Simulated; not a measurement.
A first try at a band structure of Na2YCuCl6, space group Fm-3m, using the program through its Python package.

`na2ycucl6.py`:
```python
"""Bands of Na2YCuCl6 along a path through the zone."""

from pathlib import Path
import logging
import sys

import dft as az
import matplotlib.pyplot as plt
import numpy as np

logging.basicConfig(stream=sys.stdout, format="%(levelname)s %(message)s")
logger = logging.getLogger("na2ycucl6")
logger.setLevel(logging.INFO)


def main() -> None:
    structure = (
        az.Lattice.of((0.0, 5.123617, 5.123617), (5.123617, 0.0, 5.123617), (5.123617, 5.123617, 0.0))
        .atom("Na", (0.75, 0.75, 0.75))
        .atom("Na", (0.25, 0.25, 0.25))
        .atom("Y", (0.0, 0.0, 0.0))
        .atom("Cu", (0.5, 0.5, 0.5))
        .atom("Cl", (0.744394, 0.255606, 0.255606))
        .atom("Cl", (0.255606, 0.255606, 0.744394))
        .atom("Cl", (0.255606, 0.744394, 0.744394))
        .atom("Cl", (0.255606, 0.744394, 0.255606))
        .atom("Cl", (0.744394, 0.255606, 0.744394))
        .atom("Cl", (0.744394, 0.744394, 0.255606))
    )

    # vertices of the path, as fractions of the reciprocal vectors
    path = [
        ("K", (0.375, 0.375, 0.75)),
        ("G", (0.0, 0.0, 0.0)),
        ("L", (0.5, 0.5, 0.5)),
        ("W", (0.5, 0.25, 0.75)),
        ("X", (0.5, 0.0, 0.5)),
    ]
    base = (
        structure.calculation()
        .functional("PBEsol")  # exchange and correlation
        .basis(420)  # a bare number is in eV
        .kpoints(3)
        .occupations("fixed")
        .spin("collinear", total=30, lock="hard")  # spin-polarised run
        .scf(max_iterations=50)  # control of the self-consistency loop
        .band_structure([point for _, point in path], intervals=6)  # levels along the path at the converged density
        .scf(extra_bands=8)  # control of the self-consistency loop
        .band_table()  # levels at the mesh points
        .populations()
    )
    def show(event):
        row = event["data"]
        if event["event"] == "scf_iter" and row.get("harris_foulkes_ev") is not None:
            logger.info(f"  iteration {row['iter']:3d}  Harris-Foulkes {row['harris_foulkes_ev']:.5f} eV  residual {row['dr2_ev']:.2e}")


    outcome = base.session().plan().execute(on_event=show)
    report = outcome.report

    for key in ("converged", "n_iterations", "n_electrons", "n_kpoints", "n_pw", "n_symmetry_ops", "free_energy_ev", "fermi_energy_ev"):
        logger.info(f"{key:18s} {report[key]}")

    edges = report.get("band_edges_ev")
    if edges:
        logger.info(f"band edges on the mesh: {edges[0]:.3f} and {edges[1]:.3f} eV, gap {edges[1] - edges[0]:.3f} eV")
    else:
        print("no band edges reported (a metal, or a gap too narrow for this smearing); Fermi level", round(report["fermi_energy_ev"], 3), "eV")

    files = Path(outcome.write_results("tables"))
    print((files / "populations.tsv").read_text())

    bands = outcome.band_structure()
    fermi = bands.fermi_energy_ev
    reciprocal = 2 * np.pi * np.linalg.inv(outcome.lattice.cell_ang).T
    steps = np.linalg.norm(np.diff(bands.kpoints_frac @ reciprocal, axis=0), axis=1)
    distance = np.concatenate([[0], np.cumsum(steps)])
    fig, ax = plt.subplots(figsize=(5, 4))
    for channel, colour in zip(bands.channels, ("C0", "C3")):
        ax.plot(distance, channel.eigenvalues_ev - fermi, colour, lw=1)
    ax.set_xticks(distance[::6], [label for label, _ in path])
    ax.set(ylim=(-4, 4), ylabel="E - E_F (eV)", xlim=(0, distance[-1]))
    ax.grid(axis="x")
    fig.savefig("bands.png", dpi=100)
    first = bands.channels[0].eigenvalues_ev - fermi
    near = np.argsort(np.abs(first.mean(axis=0)))[:4]
    for band in sorted(near):
        logger.info(f"band {band + 1}: {first[:, band].min():.3f} to {first[:, band].max():.3f} eV")


if __name__ == "__main__":
    main()
```

```console
$ python na2ycucl6.py
DeckWarning: the band count 68 (scf.n_extra_bands) hosts the net moment |M| = 30.0000 μB (N_el = 90) but caps the reachable moment at 2·n_bands − N_el = 46.0000 μB, below the 72 bands that the [...]
INFO   iteration   1  Harris-Foulkes -19625.67012 eV  residual 1.25e+02
RunWarning: iter 1: σ=0 fill of 30 bands saw a band overlap (occupied 1.0988 eV > unoccupied 0.6962 eV) — on an unconverged iterate often a transient of an unconverged empty band; one that stands at [...]
INFO   iteration   2  Harris-Foulkes -19607.99639 eV  residual 4.67e+01
INFO   iteration   3  Harris-Foulkes -19625.78974 eV  residual 2.41e+02
INFO   iteration   4  Harris-Foulkes -19598.80688 eV  residual 7.62e+00
INFO   iteration   5  Harris-Foulkes -19597.97557 eV  residual 3.23e+00
INFO   iteration   6  Harris-Foulkes -19598.18398 eV  residual 2.07e-01
INFO   iteration   7  Harris-Foulkes -19598.43570 eV  residual 4.31e-01
INFO   iteration   8  Harris-Foulkes -19598.48549 eV  residual 7.14e-01
INFO   iteration   9  Harris-Foulkes -19598.46827 eV  residual 1.74e-01
INFO   iteration  10  Harris-Foulkes -19598.46215 eV  residual 1.21e-02
INFO   iteration  11  Harris-Foulkes -19598.46170 eV  residual 6.11e-04
INFO   iteration  12  Harris-Foulkes -19598.46168 eV  residual 1.44e-04
INFO   iteration  13  Harris-Foulkes -19598.46170 eV  residual 3.95e-05
INFO   iteration  14  Harris-Foulkes -19598.46152 eV  residual 3.42e-07
INFO   iteration  15  Harris-Foulkes -19598.46152 eV  residual 3.05e-07
INFO   iteration  16  Harris-Foulkes -19598.46152 eV  residual 1.38e-08
INFO   iteration  17  Harris-Foulkes -19598.46152 eV  residual 1.98e-09
RunWarning: a fill by count may have filled part of one level: at k-index 2 in the ↓ solve channel the highest filled band, -2.102675 eV, and the lowest empty band, -2.102675 eV, stand 0.000e0 eV [...]
RunWarning: the bands overlap at the fill by count (60 filled at each k-point of a channel): the highest filled level, 9.335090 eV at k-index 0 in the ↑ solve channel, stands 0.3677 eV over the [...]
INFO converged          True
INFO n_iterations       17
INFO n_electrons        90.0
INFO n_kpoints          4
INFO n_pw               5209
INFO n_symmetry_ops     48
INFO free_energy_ev     -19598.46151752281
INFO fermi_energy_ev    3.6162074593944356
no band edges reported (a metal, or a gap too narrow for this smearing); Fermi level 3.616 eV
# site	symbol	l	j	q_up	q_dn
# orbitals = lowdin
# n_electrons = 90.000000
# spilling = 0.097224
0	Na	0_2S	-	0.999824	0.999121
0	Na	0_3S	-	0.919264	0.026815
0	Na	1_2P	-	2.999778	2.998906
1	Na	0_2S	-	0.999824	0.999121
1	Na	0_3S	-	0.919264	0.026815
1	Na	1_2P	-	2.999778	2.998906
2	Y	0_4S	-	0.998392	0.993764
2	Y	0_5S	-	0.592112	0.110423
2	Y	1_4P	-	2.994577	2.949363
2	Y	2_4D	-	3.341071	0.208718
3	Cu	0_3S	-	0.999765	0.999314
3	Cu	0_4S	-	0.881763	0.217271
3	Cu	1_3P	-	2.999270	2.998743
3	Cu	2_3D	-	4.974464	3.792331
4	Cl	0_3S	-	0.985965	0.948071
4	Cl	1_3P	-	2.961246	0.656560
5	Cl	0_3S	-	0.985965	0.948071
5	Cl	1_3P	-	2.961246	0.656560
6	Cl	0_3S	-	0.985965	0.948071
6	Cl	1_3P	-	2.961246	0.656560
7	Cl	0_3S	-	0.985965	0.948071
7	Cl	1_3P	-	2.961246	0.656560
8	Cl	0_3S	-	0.985965	0.948071
8	Cl	1_3P	-	2.961246	0.656560
9	Cl	0_3S	-	0.985965	0.948071
9	Cl	1_3P	-	2.961246	0.656560

INFO band 46: -0.316 to 0.536 eV
INFO band 47: 1.273 to 2.731 eV
INFO band 48: 2.311 to 2.744 eV
INFO band 49: 2.457 to 3.005 eV
```
(Warnings from the package without file and line, shortened.)

The script ran to its end, but the result can't be trusted. Why?

The fault: an unphysical total moment is held. The correction:

```diff
--- before
+++ after
@@ -44,3 +44,2 @@
         .occupations("fixed")
-        .spin("collinear", total=30, lock="hard")  # spin-polarised run
         .scf(max_iterations=50)  # control of the self-consistency loop
```

The mended script runs so:

Running `python na2ycucl6.py` prints:
```text
INFO   iteration   1  Harris-Foulkes -19716.02915 eV  residual 7.04e-02
INFO   iteration   2  Harris-Foulkes -19716.00976 eV  residual 1.12e-02
INFO   iteration   3  Harris-Foulkes -19716.00730 eV  residual 4.26e-03
INFO   iteration   4  Harris-Foulkes -19716.00626 eV  residual 9.48e-04
INFO   iteration   5  Harris-Foulkes -19716.00617 eV  residual 1.44e-04
INFO   iteration   6  Harris-Foulkes -19716.00616 eV  residual 5.42e-06
INFO   iteration   7  Harris-Foulkes -19716.00598 eV  residual 1.89e-06
INFO   iteration   8  Harris-Foulkes -19716.00598 eV  residual 1.65e-07
INFO   iteration   9  Harris-Foulkes -19716.00598 eV  residual 2.54e-08
INFO converged          True
INFO n_iterations       9
INFO n_electrons        90.0
INFO n_kpoints          4
INFO n_pw               5209
INFO n_symmetry_ops     48
INFO free_energy_ev     -19716.005983308572
INFO fermi_energy_ev    4.030757204395456
INFO band edges on the mesh: 4.031 and 5.667 eV, gap 1.636 eV
# site	symbol	l	j	q
# orbitals = lowdin
# n_electrons = 90.000000
# spilling = 0.003321
0	Na	0_2S	-	1.998592
0	Na	0_3S	-	0.214775
0	Na	1_2P	-	5.999194
1	Na	0_2S	-	1.998592
1	Na	0_3S	-	0.214775
1	Na	1_2P	-	5.999194
2	Y	0_4S	-	1.988081
2	Y	0_5S	-	0.426036
2	Y	1_4P	-	5.993976
2	Y	2_4D	-	1.791200
3	Cu	0_3S	-	1.999026
3	Cu	0_4S	-	0.496999
3	Cu	1_3P	-	5.999069
3	Cu	2_3D	-	9.896697
4	Cl	0_3S	-	1.888133
4	Cl	1_3P	-	5.559347
5	Cl	0_3S	-	1.888133
5	Cl	1_3P	-	5.559347
6	Cl	0_3S	-	1.888133
6	Cl	1_3P	-	5.559347
7	Cl	0_3S	-	1.888133
7	Cl	1_3P	-	5.559347
8	Cl	0_3S	-	1.888133
8	Cl	1_3P	-	5.559347
9	Cl	0_3S	-	1.888133
9	Cl	1_3P	-	5.559347

INFO band 42: -0.735 to -0.557 eV
INFO band 43: -0.735 to -0.557 eV
INFO band 44: -0.236 to 0.069 eV
INFO band 45: -0.207 to 0.069 eV
```

Total energies depend on the potentials; only differences at equal settings carry meaning. A total without «per atom» is that of the cell as typed. The run is spin-unpolarised. Along an axis with an odd division the mesh misses the point at one half; a gap read on a finite mesh is an upper bound on this functional's gap. Semilocal gaps usually lie well under measured ones. The computed bands are complete only to about 4.8 eV above the Fermi level. Under fixed occupations the level called the Fermi level is the highest filled one on the SCF mesh; off the mesh a filled band can lie a little above it. The zero of the levels is a convention of the potentials, so an absolute Fermi energy is no work function. Without a Hubbard U or exact exchange, semilocal functionals often make such 3d compounds metallic or too weakly gapped. The structure comes from a database of computed cells and needn't be a stable or known phase. Gaps and levels are Kohn-Sham values on a finite set of k-points, without spin-orbit coupling. Timing: 15 s on 1 thread of Arm Neoverse V1 (shared host), peak memory 0.63 GiB.

(Lines on the test bed's own set-up are left out of the output.)
